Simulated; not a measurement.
# The first electron to leave Hs⁵⁺

Aim: remove one electron from each of the outer sub-shells of Hs⁵⁺ ([Rn] 5f14 6d(3/2: 3, 5/2: 0)) in turn, let the ion relax, and find the cheapest removal. The parent's configuration is the lowest that an earlier search found at this level.

The numbers are computed with a radial shooting solver on a logarithmic mesh, Libxc functionals (Dirac Kohn-Sham, BLYP, spin-unpolarised, spherical densities, finite nucleus), except any that are marked as measured or tabulated.

2 further runs of the same task are left out: 2 set aside as unsound or not needed.

### Step 1. Starting point

| Item | Value |
| --- | --- |
| element | hassium (Z = 108) |
| charge | +5 |
| electrons | 103 |
| configuration | [Rn] 5f14 6d(3/2: 3, 5/2: 0) |
| nuclear rms radius | 5.9666 fm |

In the logs a row gives level, spin channel, occupation and eigenvalue; Etot, Ekin, Encl (electron-nucleus), Eh (Hartree) and Exc are energies, all in hartree; err is the last residual, it the number of iterations.

A shell typed twice in an input gives the lower j, then the higher j.

### Step 2. The parent, Hs⁵⁺

The parent was computed earlier with the same settings: E = -42857.740056 hartree. Its outer levels (eV):

| level | occupation | energy (eV) |
| --- | --- | --- |
| 5d5/2 | 6 | -263.53 |
| 6s1/2 | 2 | -159.70 |
| 6p1/2 | 2 | -126.98 |
| 5f5/2 | 6 | -100.92 |
| 5f7/2 | 8 | -96.398 |
| 6p3/2 | 4 | -95.460 |
| 6d3/2 | 3 | -57.742 |
| 6d5/2 | 0 | -54.893 |

### Step 3. Remove 6d3/2: [Rn] 5f14 6d(3/2: 2, 5/2: 0)

Settings of this run:

```text
Z 108
configuration [Rn] 5f14 6d2 6d0
relativity Dirac
functional b88,lyp
spin unpolarised
j_filling energy
nucleus finite rms 5.9666 fm
c 137.035999084
```

What it wrote:

```text
1s1/2   1   2.0000       -6378.13829789
2s1/2   1   2.0000       -1275.11902341
2p1/2   1   2.0000       -1240.30361765
2p3/2   1   4.0000        -915.66604452
3s1/2   1   2.0000        -339.78247283
3p1/2   1   2.0000        -322.94024891
3p3/2   1   4.0000        -245.11730257
3d3/2   1   4.0000        -218.66626929
3d5/2   1   6.0000        -204.76094210
4s1/2   1   2.0000         -96.67196225
4p1/2   1   2.0000         -88.54037564
4p3/2   1   4.0000         -66.70352400
4d3/2   1   4.0000         -53.98814503
4d5/2   1   6.0000         -50.32675737
4f5/2   1   6.0000         -33.59799615
4f7/2   1   8.0000         -32.53793476
5s1/2   1   2.0000         -25.91885676
5p1/2   1   2.0000         -22.36895376
5p3/2   1   4.0000         -16.30980591
5d3/2   1   4.0000         -11.12878150
5d5/2   1   6.0000         -10.25399084
5f5/2   1   6.0000          -4.27377311
5f7/2   1   8.0000          -4.10679398
6s1/2   1   2.0000          -6.42631360
6p1/2   1   2.0000          -5.21753413
6p3/2   1   4.0000          -4.03790340
6d3/2   1   2.0000          -2.61214985
6d5/2   1   0.0000          -2.49793438
Etot -42855.37487285643
Ekin 58841.68840409606
Encl -116253.03809588781
Eh 15208.042294734347
Exc -652.0674757990262
err 2.060172610106833e-08
it 15
```

E − E(parent) = 64.360 eV.

### Step 4. Remove 6p3/2: [Hg] 5f14 6p(1/2: 2, 3/2: 3) 6d(3/2: 3, 5/2: 0)

Input: that of step 3 with these lines changed.

```diff
@@ -1,3 +1,3 @@
 Z 108
-configuration [Rn] 5f14 6d2 6d0
+configuration [Hg] 5f14 6p2 6p3 6d3 6d0
 relativity Dirac
```

What it wrote:

```text
1s1/2   1   2.0000       -6378.23942362
2s1/2   1   2.0000       -1275.20736253
2p1/2   1   2.0000       -1240.39484525
2p3/2   1   4.0000        -915.75383325
3s1/2   1   2.0000        -339.86702009
3p1/2   1   2.0000        -323.02517218
3p3/2   1   4.0000        -245.20182824
3d3/2   1   4.0000        -218.75025698
3d5/2   1   6.0000        -204.84483976
4s1/2   1   2.0000         -96.75658404
4p1/2   1   2.0000         -88.62507005
4p3/2   1   4.0000         -66.78808936
4d3/2   1   4.0000         -54.07255714
4d5/2   1   6.0000         -50.41111673
4f5/2   1   6.0000         -33.68220508
4f7/2   1   8.0000         -32.62214421
5s1/2   1   2.0000         -26.00207494
5p1/2   1   2.0000         -22.45218133
5p3/2   1   4.0000         -16.39272413
5d3/2   1   4.0000         -11.21109062
5d5/2   1   6.0000         -10.33594299
5f5/2   1   6.0000          -4.35124332
5f7/2   1   8.0000          -4.18361560
6s1/2   1   2.0000          -6.49485409
6p1/2   1   2.0000          -5.28194186
6p3/2   1   3.0000          -4.09059059
6d3/2   1   3.0000          -2.65136012
6d5/2   1   0.0000          -2.53433696
Etot -42853.94233467668
Ekin 58840.171591286504
Encl -116241.9547262583
Eh 15199.745835865866
Exc -651.9050355707519
err 2.1574211612602778e-08
it 15
```

E − E(parent) = 103.34 eV.

### Step 5. Remove 5f7/2: [Rn] 5f(5/2: 6, 7/2: 7) 6d(3/2: 3, 5/2: 0)

Input: that of step 4 with these lines changed.

```diff
@@ -1,3 +1,3 @@
 Z 108
-configuration [Hg] 5f14 6p2 6p3 6d3 6d0
+configuration [Rn] 5f6 5f7 6d3 6d0
 relativity Dirac
```

What it wrote:

```text
1s1/2   1   2.0000       -6378.42312179
2s1/2   1   2.0000       -1275.42119330
2p1/2   1   2.0000       -1240.60051497
2p3/2   1   4.0000        -915.97001872
3s1/2   1   2.0000        -340.11211881
3p1/2   1   2.0000        -323.26801404
3p3/2   1   4.0000        -245.44777053
3d3/2   1   4.0000        -218.99454376
3d5/2   1   6.0000        -205.09051122
4s1/2   1   2.0000         -96.99562226
4p1/2   1   2.0000         -88.86413169
4p3/2   1   4.0000         -67.02434814
4d3/2   1   4.0000         -54.30950548
4d5/2   1   6.0000         -50.64749476
4f5/2   1   6.0000         -33.92294343
4f7/2   1   8.0000         -32.86246914
5s1/2   1   2.0000         -26.22491465
5p1/2   1   2.0000         -22.67312087
5p3/2   1   4.0000         -16.59873318
5d3/2   1   4.0000         -11.40781652
5d5/2   1   6.0000         -10.52672285
5f5/2   1   6.0000          -4.51203264
5f7/2   1   7.0000          -4.34034745
6s1/2   1   2.0000          -6.59869636
6p1/2   1   2.0000          -5.37296340
6p3/2   1   4.0000          -4.15186808
6d3/2   1   3.0000          -2.68849552
6d5/2   1   0.0000          -2.56738130
Etot -42853.80189863183
Ekin 58841.6266475685
Encl -116222.92284190017
Eh 15179.003746372078
Exc -651.5094506722301
err 1.9348657401150334e-08
it 15
```

E − E(parent) = 107.16 eV.

### Step 6. Remove 5f5/2: [Rn] 5f(5/2: 5, 7/2: 8) 6d(3/2: 3, 5/2: 0)

Input: that of step 5 with these lines changed.

```diff
@@ -1,3 +1,3 @@
 Z 108
-configuration [Rn] 5f6 5f7 6d3 6d0
+configuration [Rn] 5f5 5f8 6d3 6d0
 relativity Dirac
```

What it wrote:

```text
1s1/2   1   2.0000       -6378.43961105
2s1/2   1   2.0000       -1275.43838593
2p1/2   1   2.0000       -1240.61755349
2p3/2   1   4.0000        -915.98723315
3s1/2   1   2.0000        -340.12809216
3p1/2   1   2.0000        -323.28424015
3p3/2   1   4.0000        -245.46323558
3d3/2   1   4.0000        -219.01076209
3d5/2   1   6.0000        -205.10655158
4s1/2   1   2.0000         -97.00884017
4p1/2   1   2.0000         -88.87738721
4p3/2   1   4.0000         -67.03738124
4d3/2   1   4.0000         -54.32257513
4d5/2   1   6.0000         -50.66049992
4f5/2   1   6.0000         -33.93596744
4f7/2   1   8.0000         -32.87543118
5s1/2   1   2.0000         -26.23540622
5p1/2   1   2.0000         -22.68342417
5p3/2   1   4.0000         -16.60739517
5d3/2   1   4.0000         -11.41578907
5d5/2   1   6.0000         -10.53422384
5f5/2   1   5.0000          -4.51779401
5f7/2   1   8.0000          -4.34587024
6s1/2   1   2.0000          -6.60152062
6p1/2   1   2.0000          -5.37533233
6p3/2   1   4.0000          -4.15330660
6d3/2   1   3.0000          -2.68930564
6d5/2   1   0.0000          -2.56810141
Etot -42853.630094134525
Ekin 58841.16805509383
Encl -116221.1872136539
Eh 15177.87681759866
Exc -651.4877531731166
err 1.924603409495818e-08
it 15
```

E − E(parent) = 111.84 eV.

### Step 7. Ion rearranged (move 6d3/2 to 7s1/2 after a removal): [Rn] 5f14 6d(3/2: 1, 5/2: 0) 7s1

Input: that of step 6 with these lines changed.

```diff
@@ -1,3 +1,3 @@
 Z 108
-configuration [Rn] 5f5 5f8 6d3 6d0
+configuration [Rn] 5f14 6d1 6d0 7s1
 relativity Dirac
```

What it wrote:

```text
1s1/2   1   2.0000       -6378.25180200
2s1/2   1   2.0000       -1275.23972921
2p1/2   1   2.0000       -1240.42378445
2p3/2   1   4.0000        -915.78715735
3s1/2   1   2.0000        -339.90011398
3p1/2   1   2.0000        -323.05812456
3p3/2   1   4.0000        -245.23466806
3d3/2   1   4.0000        -218.78461887
3d5/2   1   6.0000        -204.87902697
4s1/2   1   2.0000         -96.78778640
4p1/2   1   2.0000         -88.65625427
4p3/2   1   4.0000         -66.81910880
4d3/2   1   4.0000         -54.10391841
4d5/2   1   6.0000         -50.44242838
4f5/2   1   6.0000         -33.71355269
4f7/2   1   8.0000         -32.65344271
5s1/2   1   2.0000         -26.03260358
5p1/2   1   2.0000         -22.48267444
5p3/2   1   4.0000         -16.42317349
5d3/2   1   4.0000         -11.24219397
5d5/2   1   6.0000         -10.36734092
5f5/2   1   6.0000          -4.38498581
5f7/2   1   8.0000          -4.21761936
6s1/2   1   2.0000          -6.53357372
6p1/2   1   2.0000          -5.32112791
6p3/2   1   4.0000          -4.12963600
6d3/2   1   1.0000          -2.68678631
6d5/2   1   0.0000          -2.56867296
7s1/2   1   1.0000          -2.41605332
Etot -42855.11749464381
Ekin 58842.68636680314
Encl -116242.36539319005
Eh 15196.437453122122
Exc -651.8759213790172
err 1.961462682296601e-08
it 15
```

E − E(parent) = 71.364 eV.

### Step 8. Ion rearranged (move 6d3/2 to 7p1/2 after a removal): [Rn] 5f14 6d(3/2: 1, 5/2: 0) 7p(1/2: 1, 3/2: 0)

Input: that of step 7 with these lines changed.

```diff
@@ -1,3 +1,3 @@
 Z 108
-configuration [Rn] 5f14 6d1 6d0 7s1
+configuration [Rn] 5f14 6d1 6d0 7p1 7p0
 relativity Dirac
```

What it wrote:

```text
1s1/2   1   2.0000       -6378.28424781
2s1/2   1   2.0000       -1275.27303547
2p1/2   1   2.0000       -1240.45677624
2p3/2   1   4.0000        -915.82045702
3s1/2   1   2.0000        -339.93386007
3p1/2   1   2.0000        -323.09181037
3p3/2   1   4.0000        -245.26844970
3d3/2   1   4.0000        -218.81839635
3d5/2   1   6.0000        -204.91282873
4s1/2   1   2.0000         -96.82178599
4p1/2   1   2.0000         -88.69024066
4p3/2   1   4.0000         -66.85309795
4d3/2   1   4.0000         -54.13791724
4d5/2   1   6.0000         -50.47642575
4f5/2   1   6.0000         -33.74756273
4f7/2   1   8.0000         -32.68745370
5s1/2   1   2.0000         -26.06643433
5p1/2   1   2.0000         -22.51648296
5p3/2   1   4.0000         -16.45684103
5d3/2   1   4.0000         -11.27577242
5d5/2   1   6.0000         -10.40086397
5f5/2   1   6.0000          -4.41804478
5f7/2   1   8.0000          -4.25059931
6s1/2   1   2.0000          -6.56587676
6p1/2   1   2.0000          -5.35282653
6p3/2   1   4.0000          -4.15916482
6d3/2   1   1.0000          -2.71245978
6d5/2   1   0.0000          -2.59342937
7p1/2   1   1.0000          -2.07062413
7p3/2   1   0.0000          -1.79128775
Etot -42854.75443439261
Ekin 58842.101403063716
Encl -116238.06510518119
Eh 15193.037485758097
Exc -651.8282180332383
err 1.9322600780488264e-08
it 15
```

E − E(parent) = 81.243 eV.

### Step 9. All runs together

| case | final configuration | Δ-SCF (eV) | −ε of the level emptied (eV) |
| --- | --- | --- | --- |
| remove 6d3/2 | [Rn] 5f14 6d(3/2: 2, 5/2: 0) | 64.360 | 57.742 |
| ion rearranged (move 6d3/2 to 7s1/2 after a removal) | [Rn] 5f14 6d(3/2: 1, 5/2: 0) 7s1 | 71.364 | - |
| ion rearranged (move 6d3/2 to 7p1/2 after a removal) | [Rn] 5f14 6d(3/2: 1, 5/2: 0) 7p(1/2: 1, 3/2: 0) | 81.243 | - |
| remove 6p3/2 | [Hg] 5f14 6p(1/2: 2, 3/2: 3) 6d(3/2: 3, 5/2: 0) | 103.34 | 95.460 |
| remove 5f7/2 | [Rn] 5f(5/2: 6, 7/2: 7) 6d(3/2: 3, 5/2: 0) | 107.16 | 96.398 |
| remove 5f5/2 | [Rn] 5f(5/2: 5, 7/2: 8) 6d(3/2: 3, 5/2: 0) | 111.84 | 100.92 |

**Reading.** Removal from 6d3/2 costs least (64.360 eV), ahead of 6p3/2 (103.34 eV). 6d3/2 is also the highest occupied level of the parent. NIST lists 64.0 eV (semi-empirical), between the same two configurations. Spin polarisation and multiplet splitting are left out, so open shells lie too high by an amount that depends on their filling.

Cost: 7 timed runs behind this took 0.25 to 0.37 s of wall time each (median 0.33 s), on one thread (processor not recorded).
